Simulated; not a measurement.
# Ga2SeS2: further runs on a relaxed guess, part 2 of 3

This session takes a relaxed cell of Ga2SeS2 and sets out to see whether it has a gap, which orbitals make up the states near it and how charge is shared, tighten the relaxation and compute its phonons.

DFT PBE, scalar-relativistic, plane waves, PAW. The steps go on from the part before.

## (3) Tight relaxation for the response runs, on the response runs' mesh and smearing

Input file input.yaml:

```yaml
crystal:
  lattice:
    - [3.6214639653, 0.0, 0.0]
    - [-1.8107319826, 3.1362797928, 0.0]
    - [0.0, 0.0, 10.1938013394]
  atoms:
    - { symbol: Ga, position: [0.3333333333, 0.6666666667, 0.1804588671] }
    - { symbol: Ga, position: [0.6666666667, 0.3333333333, 0.8195411329] }
    - { symbol: Se, position: [0.0, 0.0, 0.0] }
    - { symbol: S, position: [0.3333333333, 0.6666666667, 0.7088355876] }
    - { symbol: S, position: [0.6666666667, 0.3333333333, 0.2911644124] }
basis:
  ecutwfc: 420
kpoints:
  mp_grid: { grid: [12, 12, 4] }
hamiltonian:
  xc: pbe
scf:
  occupations: { method: fermi_dirac, width: 0.15 }
output:
  forces: true
  stress: true
  eigenvalues: true
relax:
  adjacent_minimum: "off"
  f_tol: 0.001
  max_steps: 60
  cell: { stress_tol: 0.01 }
```

Command:

```console
> dft run input.yaml --threads 1 --pin off --max-ram 2560MiB --backend cpu --events-out ev --progress --plain --runs-dir out
```

Output:

```text
Warning: RAYON_NUM_THREADS=1 ignored (pool sized by the plan → 1); use --threads N
band count auto-derived: 34 (N_el = 54.0; filled up to band 27; 33 by the electrons, moments and atoms)
Engine: dft, x86_64-unknown-linux-gnu
Pseudopotentials: kind: paw
Pseudopotential: Ga, paw, valence charge 13, recommended cutoff 420 eV (normal), Ga.paw
Pseudopotential: Se, paw, valence charge 16, recommended cutoff 420 eV (normal), Se.paw
Pseudopotential: S, paw, valence charge 6, recommended cutoff 420 eV (normal), S.paw
Functional definition: PBE
  parameter kappa = 0.804
  parameter beta = 0.06672455060314922
  exchange = pbe_x(kappa = kappa, mu = beta*pi^2/3)
  correlation = pbe_c(beta = beta)
Crystal: 5 atoms, lattice volume = 115.780 Å³
Basis set: ecut = 420 eV, 2243 PW (Γ), exchange–correlation on 50×50×144 points (8 copies of the dense FFT grid, shifted against one another)
Bands: 34, of which v1, the nominal top of the filled ones, is band 27 counted from 1 (26 counted from 0)
Symmetry: 12 space group operations
Space group: P-3m1 (ITA 164), of the structure as read, at distance tolerance 4.9e-5 Å
k-points: 69 of 576
Non-local potential: Ga, projectors of the file, l = 0: 2, l = 1: 2, l = 2: 3, l = 3: 1
Non-local potential: Se, projectors of the file, l = 0: 2, l = 1: 2, l = 2: 3, l = 3: 1
Non-local potential: S, projectors of the file, l = 0: 2, l = 1: 2, l = 2: 2
PAW form: soft (Blöchl's): semilocal exchange-correlation on the pseudo side does not see the compensation charge
PAW one-centre angular grid: Ga, 590 points (default); XC on 64 Gauss nodes
PAW one-centre angular grid: Se, 590 points (default); XC on 64 Gauss nodes
PAW one-centre angular grid: S, 110 points (default); XC on 64 Gauss nodes
Initial density: superposition of atomic densities (neutral atoms: chi_scale 0, normalization atom), corrected by the library's trained network
Initial wavefunctions: pseudopotential atomic-orbital guess
Functional: x = pbe(κ = 0.804, μ = 0.2195149727645171), c = pbe(β = 0.06672455060314922)
SCF iter   1: F=—  HF=-14841.711416 eV  |F-HF|=—  |Δ(HF+E_count)|=         —  Δρ=1.64e-3  dr2=1.04e-2  ethr=1.77e-3  ⟨swp⟩=5.3  Hψ=9565  notcnv=0
preconditioner: auto → LDOS  [metal: Δε(μ)=0.057 eV  Ē_g=14.345 eV  σ=0.150 eV  W_gap=0.09  n_scr=36 (ndim 8)  ℏωp=22.9 eV  f_vac=0.171  D(μ)=0.78/eV (n_scr^D=2)  β→1.0]
SCF iter   2: F=—  HF=-14841.709941 eV  |F-HF|=—  |Δ(HF+E_count)|=   1.48e-3  Δρ=1.42e-3  dr2=8.41e-3  ethr=1.92e-5  ⟨swp⟩=2.0  Hψ=4396  notcnv=0
SCF iter   3: F=—  HF=-14841.707910 eV  |F-HF|=—  |Δ(HF+E_count)|=   2.03e-3  Δρ=2.57e-4  dr2=2.73e-4  ethr=1.56e-5  ⟨swp⟩=2.2  Hψ=3665  notcnv=0
SCF iter   4: F=—  HF=-14841.707862 eV  |F-HF|=—  |Δ(HF+E_count)|=   4.87e-5  Δρ=6.95e-5  dr2=4.31e-6  ethr=5.06e-7  ⟨swp⟩=2.3  Hψ=3552  notcnv=0
SCF iter   5: F=—  HF=-14841.707970 eV  |F-HF|=—  |Δ(HF+E_count)|=   1.08e-4  Δρ=2.94e-5  dr2=9.51e-7  ethr=7.99e-9  ⟨swp⟩=2.0  Hψ=3845  notcnv=0
SCF iter   6: F=-14841.707970 eV  HF=-14841.707970 eV  |F-HF|=1.49e-7  |Δ(HF+E_count)|=   2.80e-9  Δρ=8.94e-6  dr2=7.82e-8  ethr=1.85e-10  ⟨swp⟩=6.2  Hψ=11879  notcnv=0
SCF 1 converged in 6 iterations: F = -14841.707970 eV  dr2 = 7.82e-8
relax step   1: F+E_penalty+E_count = -14841.70796954 eV  Δ(F+E_penalty+E_count) = +0.000e0 eV  max|allowed force component| = 2.070e-2 eV/Å  Δτ_max = 0.0000 Å  P = +0.053 GPa  Ω = 115.780 Å³  (6 SCF iters, dr2 threshold 1.00e-7 eV, accepted)
Crystal: 5 atoms, lattice volume = 115.602 Å³
Basis set: ecut = 420 eV, 2231 PW (Γ), exchange–correlation on 50×50×144 points (8 copies of the dense FFT grid, shifted against one another)
Initial density: handed on by an earlier stage of this run
Initial wavefunctions: those handed on with the density
iter 1 solved again at ethr=3.41e-6 eV; its pass at ethr=3.10e-3 eV (dr2=1.84e-3 eV) is discarded
SCF iter   1: F=—  HF=-14841.708050 eV  |F-HF|=—  |Δ(HF+E_count)|=         —  Δρ=2.00e-3  dr2=1.98e-3  ethr=3.41e-6  ⟨swp⟩=2.0  Hψ=9643  notcnv=0
preconditioner: auto → LDOS  [metal: Δε(μ)=0.059 eV  Ē_g=14.337 eV  σ=0.150 eV  W_gap=0.10  n_scr=36 (ndim 8)  ℏωp=22.9 eV  f_vac=0.166  D(μ)=0.79/eV (n_scr^D=2)  β→1.0]
SCF iter   2: F=—  HF=-14841.707778 eV  |F-HF|=—  |Δ(HF+E_count)|=   2.72e-4  Δρ=5.43e-4  dr2=5.98e-4  ethr=3.41e-6  ⟨swp⟩=2.0  Hψ=3853  notcnv=0
SCF iter   3: F=—  HF=-14841.707632 eV  |F-HF|=—  |Δ(HF+E_count)|=   1.46e-4  Δρ=1.14e-4  dr2=5.91e-5  ethr=1.11e-6  ⟨swp⟩=2.0  Hψ=3854  notcnv=0
SCF iter   4: F=—  HF=-14841.707717 eV  |F-HF|=—  |Δ(HF+E_count)|=   8.57e-5  Δρ=4.52e-5  dr2=6.17e-6  ethr=1.09e-7  ⟨swp⟩=2.0  Hψ=3641  notcnv=0
SCF iter   5: F=—  HF=-14841.707716 eV  |F-HF|=—  |Δ(HF+E_count)|=   1.49e-6  Δρ=8.48e-6  dr2=2.02e-7  ethr=1.14e-8  ⟨swp⟩=2.0  Hψ=2950  notcnv=0
SCF iter   6: F=-14841.707716 eV  HF=-14841.707716 eV  |F-HF|=2.32e-8  |Δ(HF+E_count)|=   1.72e-8  Δρ=2.59e-6  dr2=2.52e-8  ethr=1.35e-10  ⟨swp⟩=5.6  Hψ=9741  notcnv=0
SCF 2 converged in 6 iterations: F = -14841.707716 eV  dr2 = 2.52e-8
relax step   2: F+E_penalty+E_count = -14841.70771588 eV  Δ(F+E_penalty+E_count) = +2.537e-4 eV  max|allowed force component| = 2.817e-2 eV/Å  Δτ_max = 0.0166 Å  P = -0.098 GPa  Ω = 115.602 Å³  energy of the carried Pulay correction = +3.178e-5 eV  (6 SCF iters, dr2 threshold 7.28e-8 eV, rejected (line search))
Crystal: 5 atoms, lattice volume = 115.718 Å³
iter 1 solved again at ethr=1.27e-6 eV; its pass at ethr=3.10e-3 eV (dr2=6.83e-4 eV) is discarded
SCF iter   1: F=—  HF=-14841.708220 eV  |F-HF|=—  |Δ(HF+E_count)|=         —  Δρ=1.21e-3  dr2=7.46e-4  ethr=1.27e-6  ⟨swp⟩=2.0  Hψ=9643  notcnv=0
preconditioner: auto → LDOS  [metal: Δε(μ)=0.057 eV  Ē_g=14.342 eV  σ=0.150 eV  W_gap=0.09  n_scr=36 (ndim 8)  ℏωp=22.9 eV  f_vac=0.170  D(μ)=0.77/eV (n_scr^D=2)  β→1.0]
SCF iter   2: F=—  HF=-14841.708118 eV  |F-HF|=—  |Δ(HF+E_count)|=   1.02e-4  Δρ=3.26e-4  dr2=2.30e-4  ethr=1.27e-6  ⟨swp⟩=2.0  Hψ=3855  notcnv=0
SCF iter   3: F=—  HF=-14841.708064 eV  |F-HF|=—  |Δ(HF+E_count)|=   5.43e-5  Δρ=6.74e-5  dr2=2.43e-5  ethr=4.25e-7  ⟨swp⟩=2.2  Hψ=3849  notcnv=0
SCF iter   4: F=—  HF=-14841.708157 eV  |F-HF|=—  |Δ(HF+E_count)|=   9.27e-5  Δρ=2.69e-5  dr2=2.63e-6  ethr=4.49e-8  ⟨swp⟩=2.0  Hψ=2956  notcnv=0
SCF iter   5: F=—  HF=-14841.708159 eV  |F-HF|=—  |Δ(HF+E_count)|=   2.48e-6  Δρ=4.74e-6  dr2=8.26e-8  ethr=4.87e-9  ⟨swp⟩=2.0  Hψ=2974  notcnv=0
SCF iter   6: F=—  HF=-14841.708159 eV  |F-HF|=—  |Δ(HF+E_count)|=   1.12e-8  Δρ=1.56e-6  dr2=8.06e-9  ethr=1.53e-10  ⟨swp⟩=2.9  Hψ=3926  notcnv=0
SCF iter   7: F=—  HF=-14841.708159 eV  |F-HF|=—  |Δ(HF+E_count)|=   1.29e-9  Δρ=4.46e-7  dr2=1.80e-10  ethr=1.49e-11  ⟨swp⟩=2.0  Hψ=3757  notcnv=0
SCF iter   8: F=—  HF=-14841.708159 eV  |F-HF|=—  |Δ(HF+E_count)|=  9.82e-11  Δρ=9.32e-8  dr2=9.75e-12  ethr=1.00e-12  ⟨swp⟩=2.0  Hψ=3049  notcnv=0
SCF iter   9: F=-14841.708159 eV  HF=-14841.708159 eV  |F-HF|=3.64e-12  |Δ(HF+E_count)|=  5.46e-12  Δρ=2.23e-8  dr2=8.25e-13  ethr=1.00e-12  ⟨swp⟩=6.0  Hψ=9868  notcnv=0
SCF 3 converged in 9 iterations: F = -14841.708159 eV  dr2 = 8.25e-13
relax step   3: F+E_penalty+E_count = -14841.70815913 eV  Δ(F+E_penalty+E_count) = -1.896e-4 eV  max|allowed force component| = 3.702e-3 eV/Å  Δτ_max = 0.0062 Å  P = -0.004 GPa  Ω = 115.718 Å³  energy of the carried Pulay correction = +1.110e-5 eV  (9 SCF iters, accepted)
Crystal: 5 atoms, lattice volume = 115.697 Å³
iter 1 solved again at ethr=2.34e-8 eV; its pass at ethr=3.10e-3 eV (dr2=1.26e-5 eV) is discarded
SCF iter   1: F=—  HF=-14841.708042 eV  |F-HF|=—  |Δ(HF+E_count)|=         —  Δρ=1.75e-4  dr2=1.28e-5  ethr=2.34e-8  ⟨swp⟩=2.0  Hψ=9146  notcnv=0
preconditioner: auto → LDOS  [metal: Δε(μ)=0.057 eV  Ē_g=14.345 eV  σ=0.150 eV  W_gap=0.09  n_scr=36 (ndim 8)  ℏωp=22.9 eV  f_vac=0.169  D(μ)=0.77/eV (n_scr^D=2)  β→1.0]
SCF iter   2: F=—  HF=-14841.708146 eV  |F-HF|=—  |Δ(HF+E_count)|=   1.04e-4  Δρ=5.06e-5  dr2=5.70e-6  ethr=2.34e-8  ⟨swp⟩=2.0  Hψ=3871  notcnv=0
SCF iter   3: F=—  HF=-14841.708141 eV  |F-HF|=—  |Δ(HF+E_count)|=   4.90e-6  Δρ=1.49e-5  dr2=1.32e-6  ethr=1.06e-8  ⟨swp⟩=2.1  Hψ=3035  notcnv=0
SCF iter   4: F=—  HF=-14841.708144 eV  |F-HF|=—  |Δ(HF+E_count)|=   2.14e-6  Δρ=2.07e-6  dr2=3.54e-9  ethr=2.44e-9  ⟨swp⟩=2.0  Hψ=2835  notcnv=0
SCF iter   5: F=—  HF=-14841.708144 eV  |F-HF|=—  |Δ(HF+E_count)|=   2.65e-9  Δρ=9.19e-7  dr2=8.02e-10  ethr=1.59e-12  ⟨swp⟩=5.0  Hψ=9762  notcnv=0
SCF iter   6: F=-14841.708144 eV  HF=-14841.708144 eV  |F-HF|=1.20e-10  |Δ(HF+E_count)|=  1.66e-10  Δρ=3.24e-7  dr2=8.11e-11  ethr=1.48e-12  ⟨swp⟩=4.2  Hψ=8107  notcnv=0
SCF 4 converged in 6 iterations: F = -14841.708144 eV  dr2 = 8.11e-11
relax step   4: F+E_penalty+E_count = -14841.70814351 eV  Δ(F+E_penalty+E_count) = +1.562e-5 eV  max|allowed force component| = 1.384e-2 eV/Å  Δτ_max = 0.0012 Å  P = +0.029 GPa  Ω = 115.697 Å³  energy of the carried Pulay correction = +1.489e-5 eV  (6 SCF iters, dr2 threshold 8.57e-10 eV, rejected (line search))
Crystal: 5 atoms, lattice volume = 115.733 Å³
iter 1 solved again at ethr=1.58e-8 eV; its pass at ethr=3.10e-3 eV (dr2=8.52e-6 eV) is discarded
SCF iter   1: F=—  HF=-14841.708053 eV  |F-HF|=—  |Δ(HF+E_count)|=         —  Δρ=1.46e-4  dr2=8.63e-6  ethr=1.58e-8  ⟨swp⟩=2.1  Hψ=9231  notcnv=0
preconditioner: auto → LDOS  [metal: Δε(μ)=0.057 eV  Ē_g=14.342 eV  σ=0.150 eV  W_gap=0.09  n_scr=36 (ndim 8)  ℏωp=22.9 eV  f_vac=0.169  D(μ)=0.77/eV (n_scr^D=2)  β→1.0]
SCF iter   2: F=—  HF=-14841.708157 eV  |F-HF|=—  |Δ(HF+E_count)|=   1.04e-4  Δρ=4.03e-5  dr2=2.76e-6  ethr=1.58e-8  ⟨swp⟩=2.0  Hψ=3858  notcnv=0
SCF iter   3: F=—  HF=-14841.708157 eV  |F-HF|=—  |Δ(HF+E_count)|=   1.25e-7  Δρ=9.98e-6  dr2=5.98e-7  ethr=5.11e-9  ⟨swp⟩=3.0  Hψ=4114  notcnv=0
SCF iter   4: F=—  HF=-14841.708157 eV  |F-HF|=—  |Δ(HF+E_count)|=   1.09e-7  Δρ=1.93e-6  dr2=7.74e-9  ethr=1.11e-9  ⟨swp⟩=2.0  Hψ=2870  notcnv=0
SCF iter   5: F=—  HF=-14841.708157 eV  |F-HF|=—  |Δ(HF+E_count)|=  4.27e-10  Δρ=6.17e-7  dr2=2.68e-10  ethr=1.43e-11  ⟨swp⟩=2.0  Hψ=3607  notcnv=0
SCF iter   6: F=—  HF=-14841.708157 eV  |F-HF|=—  |Δ(HF+E_count)|=  9.46e-11  Δρ=2.46e-7  dr2=5.60e-11  ethr=1.00e-12  ⟨swp⟩=2.0  Hψ=3705  notcnv=0
SCF iter   7: F=—  HF=-14841.708157 eV  |F-HF|=—  |Δ(HF+E_count)|=  2.00e-11  Δρ=5.62e-8  dr2=3.37e-12  ethr=1.00e-12  ⟨swp⟩=2.0  Hψ=2848  notcnv=0
SCF iter   8: F=-14841.708157 eV  HF=-14841.708157 eV  |F-HF|=9.09e-12  |Δ(HF+E_count)|=  3.64e-12  Δρ=1.34e-8  dr2=1.47e-13  ethr=1.00e-12  ⟨swp⟩=5.3  Hψ=9731  notcnv=0
SCF 5 converged in 8 iterations: F = -14841.708157 eV  dr2 = 1.47e-13
relax step   5: F+E_penalty+E_count = -14841.70815737 eV  Δ(F+E_penalty+E_count) = +1.761e-6 eV  max|allowed force component| = 1.525e-3 eV/Å  Δτ_max = 0.0002 Å  P = -0.010 GPa  Ω = 115.733 Å³  energy of the carried Pulay correction = +8.414e-6 eV  (8 SCF iters, accepted)
iter 1 solved again at ethr=2.00e-10 eV; its pass at ethr=3.10e-3 eV (dr2=1.08e-7 eV) is discarded
SCF iter   1: F=—  HF=-14841.708056 eV  |F-HF|=—  |Δ(HF+E_count)|=         —  Δρ=1.24e-5  dr2=1.24e-7  ethr=2.00e-10  ⟨swp⟩=2.0  Hψ=10541  notcnv=0
preconditioner: auto → LDOS  [metal: Δε(μ)=0.057 eV  Ē_g=14.343 eV  σ=0.150 eV  W_gap=0.09  n_scr=36 (ndim 8)  ℏωp=22.9 eV  f_vac=0.169  D(μ)=0.77/eV (n_scr^D=2)  β→1.0]
SCF iter   2: F=—  HF=-14841.708161 eV  |F-HF|=—  |Δ(HF+E_count)|=   1.05e-4  Δρ=6.07e-6  dr2=5.90e-8  ethr=2.00e-10  ⟨swp⟩=2.0  Hψ=3888  notcnv=0
SCF iter   3: F=—  HF=-14841.708161 eV  |F-HF|=—  |Δ(HF+E_count)|=   2.22e-8  Δρ=1.38e-6  dr2=7.42e-9  ethr=1.09e-10  ⟨swp⟩=2.0  Hψ=3870  notcnv=0
SCF iter   4: F=-14841.708161 eV  HF=-14841.708161 eV  |F-HF|=2.36e-11  |Δ(HF+E_count)|=   1.84e-9  Δρ=3.90e-7  dr2=1.56e-10  ethr=1.00e-12  ⟨swp⟩=3.3  Hψ=10038  notcnv=0
SCF 6 converged in 4 iterations: F = -14841.708161 eV  dr2 = 1.56e-10
relax step   6: F+E_penalty+E_count = -14841.70816075 eV  Δ(F+E_penalty+E_count) = -3.384e-6 eV  max|allowed force component| = 4.351e-5 eV/Å  Δτ_max = 0.0001 Å  P = +0.000 GPa  Ω = 115.718 Å³  energy of the carried Pulay correction = +1.118e-5 eV  (4 SCF iters, dr2 threshold 3.24e-10 eV, accepted)
Initial wavefunctions: pseudopotential atomic-orbital guess (no wavefunctions were taken with the density)
iter 1 solved again at ethr=2.83e-7 eV; its pass at ethr=3.10e-3 eV (dr2=1.53e-4 eV) is discarded
SCF iter   1: F=—  HF=-14841.708040 eV  |F-HF|=—  |Δ(HF+E_count)|=         —  Δρ=1.39e-6  dr2=2.25e-9  ethr=2.83e-7  ⟨swp⟩=3.2  Hψ=15514  notcnv=0
eigensolver tolerance schedule: the retry pair's looser diagonalisation over-reported the residual by 68035.63 of it (diagonalisation noise at an unbounded share of the residual, at the tolerance the schedule requests for it); recorded, not acted on — ethr = c·dr2/N_el stays at c = 1.0e-1
SCF iter   2: F=—  HF=-14841.708147 eV  |F-HF|=—  |Δ(HF+E_count)|=   1.07e-4  Δρ=1.71e-6  dr2=5.54e-9  ethr=4.16e-12  ⟨swp⟩=3.7  Hψ=6507  notcnv=0
SCF iter   3: F=—  HF=-14841.708147 eV  |F-HF|=—  |Δ(HF+E_count)|=   1.28e-9  Δρ=4.45e-7  dr2=1.57e-10  ethr=4.16e-12  ⟨swp⟩=2.0  Hψ=3111  notcnv=0
SCF iter   4: F=—  HF=-14841.708147 eV  |F-HF|=—  |Δ(HF+E_count)|=  4.00e-11  Δρ=2.07e-7  dr2=1.94e-10  ethr=1.00e-12  ⟨swp⟩=2.0  Hψ=2915  notcnv=0
SCF iter   5: F=—  HF=-14841.708147 eV  |F-HF|=—  |Δ(HF+E_count)|=  3.27e-11  Δρ=5.61e-8  dr2=6.77e-12  ethr=1.00e-12  ⟨swp⟩=2.0  Hψ=2664  notcnv=0
SCF iter   6: F=-14841.708147 eV  HF=-14841.708147 eV  |F-HF|=3.64e-12  |Δ(HF+E_count)|=    0.00e0  Δρ=6.44e-9  dr2=4.23e-14  ethr=1.00e-12  ⟨swp⟩=6.2  Hψ=10891  notcnv=0
SCF 7 converged in 6 iterations: F = -14841.708147 eV  dr2 = 4.23e-14
relax step   7: F+E_penalty+E_count = -14841.70814671 eV  Δ(F+E_penalty+E_count) = +1.405e-5 eV  max|allowed force component| = 4.563e-5 eV/Å  Δτ_max = 0.0000 Å  P = +0.000 GPa  Ω = 115.718 Å³  stress off target by 1.01e-4 GPa  SCF on the basis re-selected at this cell (its energy is not comparable with the rows above)  (6 SCF iters)
basis re-selected at this cell: Δ(F+E_penalty+E_count) = +1.405e-5 eV, ΔP = +0.000 GPa vs the last step (what re-selecting the basis moved, of the pressure what is left beyond the Pulay correction that the steps carried, after the strain that the cell walked since its last selection, with what the two solves' SCF thresholds leave and, on support functions, any second-order correction that the steps lacked; it is no measure of the basis error at this ecutwfc). This SCF's stress stands 1.01e-4 GPa from its target on what of the cell is left free (relax.cell.stress_tol is 1.00e-2 GPa) and its largest allowed force component is 4.56e-5 eV/Å (relax.f_tol is 1.00e-3 eV/Å): within both
SCF converged after 6 iterations
Free energy (F): -14841.708147 eV
Harris-Foulkes:  -14841.708147 eV  (|F-HF|=3.64e-12)
Internal energy: -14841.646581 eV  (E = F + TS)
E sigma→0 (E₀):  -14841.677364 eV
Entropy (-TS):   -0.061566 eV (-12.313 meV/atom)
Fermi energy:    5.843770 eV
--- Per-component energies (eV) ---
  E_band       = -584.839284
  E_kinetic    = 561.380734
  E_local      = -10635.404018  (includes V_loc(G=0)·N_el)
  E_nonlocal   = 316.805374
  E_hartree    = 5092.321744
  E_xc         = -433.950705
  E_vxc        = -385.846688  (∫ρ·V_xc dr)
  E_paw        = -7097.077331  (= ΣΔE_a)
  E_vpaw       = -626.417430  (= ΣTr[D̂ρ^β])
  E_aug_tail   = -0.000749  (compensation charges beyond the density's cutoff)
  E_ewald      = -2645.721629
  E_smearing   = -0.061566  (= −TS)
  E_closure    = 0.000000  (closes the sum)
  Σ components = -14841.708147   (vs F -14841.708147, Δ=0.00e0)
--- Forces (eV/Å), atoms counted from 1 ---
  atom   1  Ga     0.00000000     0.00000000    -0.00002938
  atom   2  Ga    -0.00000000    -0.00000000     0.00002938
  atom   3  Se     0.00000000     0.00000000     0.00000000
  atom   4  S     -0.00000000    -0.00000000    -0.00004563
  atom   5  S      0.00000000     0.00000000     0.00004563
  max |Σ_I F_I| component: 8.10e-18 eV/Å
--- Stress (GPa, compression-positive) ---
        0.000101       0.000000      -0.000000
        0.000000       0.000101       0.000000
       -0.000000       0.000000       0.000090
  P = ⅓ Tr σ = 0.0001 GPa (0.001 kbar)
--- Band table (eV; the first three rows and the last of 69) ---
  k-point 0: bands = ["-41.3052", "-41.3052", "-41.2966", "-41.2966", "-41.2927", "-8.9945", "-8.9939", "-8.9838", "-8.9838", "-8.9783", "-8.9783", "-8.9016", "-8.9016", "-8.8979", "-8.8979", "-8.3916", "-7.7029", "-6.7941", "-0.3663", "1.8906", "4.6337", "4.6337", "4.6570", "4.6570", "4.8714", "5.7420", "5.7420", "7.1391", "8.5977", "9.4795", "10.6829", "10.6829", "11.7047", "11.7047"]
  k-point 1: bands = ["-41.3052", "-41.3052", "-41.2966", "-41.2966", "-41.2927", "-8.9946", "-8.9938", "-8.9838", "-8.9838", "-8.9783", "-8.9783", "-8.9016", "-8.9016", "-8.8979", "-8.8979", "-8.3881", "-7.7127", "-6.7856", "-0.4035", "2.0061", "4.6368", "4.6368", "4.6538", "4.6538", "4.6666", "5.7420", "5.7420", "7.3442", "8.5569", "9.4743", "10.6775", "10.6775", "11.7151", "11.7151"]
  k-point 2: bands = ["-41.3052", "-41.3052", "-41.2966", "-41.2966", "-41.2927", "-8.9948", "-8.9937", "-8.9838", "-8.9838", "-8.9783", "-8.9783", "-8.9016", "-8.9016", "-8.8979", "-8.8979", "-8.3846", "-7.7226", "-6.7773", "-0.4388", "2.1298", "4.4693", "4.6423", "4.6423", "4.6483", "4.6483", "5.7421", "5.7421", "7.5474", "8.5015", "9.4687", "10.6723", "10.6723", "11.7253", "11.7253"]
  k-point 68: bands = ["-41.3045", "-41.3045", "-41.2969", "-41.2969", "-41.2921", "-9.1881", "-9.1881", "-9.0624", "-8.9809", "-8.9057", "-8.9057", "-8.8941", "-8.8941", "-8.8917", "-8.8900", "-6.1334", "-5.9541", "-5.9541", "-0.8996", "-0.8996", "0.8875", "1.8833", "1.9619", "1.9619", "3.8280", "3.8280", "4.5083", "7.7317", "7.7317", "10.8221", "12.2320", "12.2320", "12.4612", "13.6023"]
--- Relaxed structure (6 steps of the walk, 4 accepted, 1 SCFs on fresh bases) ---
  F+E_penalty+E_count = -14841.70814671 eV   max|allowed force component| = 4.563e-5 eV/Å   (the final SCF, on the basis selected at the relaxed cell)
  cell:  # Å, volume = 115.7175 Å³
    - [3.620212118303624, -2.885749264278736e-11, 2.6502867073434082e-20]
    - [-1.8101060591268208, 3.135195661553643, -1.3251433536901706e-20]
    - [7.460103550980502e-20, -1.1997043501740536e-30, 10.195309235233635]
  atoms:
    - { symbol: Ga, position: [0.33333333333333326, 0.6666666666666665, 0.18102203774780262] }
    - { symbol: Ga, position: [0.6666666666666665, 0.3333333333333333, 0.8189779622521971] }
    - { symbol: Se, position: [1.7617835787879982e-34, -2.2823345171379267e-34, -2.658974155928865e-22] }
    - { symbol: S, position: [0.33333333333333326, 0.6666666666666665, 0.7082389395477487] }
    - { symbol: S, position: [0.6666666666666665, 0.3333333333333333, 0.29176106045225103] }
```

Run time: 3.6 min. Hardware: 1 thread of Intel Xeon at 2.50GHz (Skylake/Cascade Lake), shared host; peak memory 0.56 GiB.

Step by step:

```
step  energy from step 1 (eV/cell)  largest force component (eV/Å)  pressure (GPa)  volume (Å³)
   1                        0.0000                          0.0207            0.05       115.78
   2                        0.0003                          0.0282           -0.10       115.60
   3                       -0.0002                          0.0037            0.00       115.72
   4                       -0.0002                          0.0138            0.03       115.70
   5                       -0.0002                          0.0015           -0.01       115.73
   6                       -0.0002                          0.0000            0.00       115.72
   7                       -0.0002                          0.0000            0.00       115.72
```

Step 1 is the start. Step 7 repeats the geometry before it on a plane-wave basis chosen anew for that cell, so its energy need not be comparable with the rows above. Steps 2, 4 were tried and not accepted.

|  | before | after | change |
| --- | --- | --- | --- |
| a (Å) | 3.621 | 3.620 | 0.0 % |
| b (Å) | 3.621 | 3.620 | 0.0 % |
| c (Å) | 10.194 | 10.195 | 0.0 % |
| volume (Å³/atom) | 23.16 | 23.14 | -0.1 % |
| shortest distance (Å) | 2.376 | 2.376 | 0.0 % |
| space group (0.01 Å) | P-3m1 | P-3m1 | same |

The run keeps the 12 symmetry operations of the start, so it could not have lowered the symmetry.

[end of part 2 of 3]
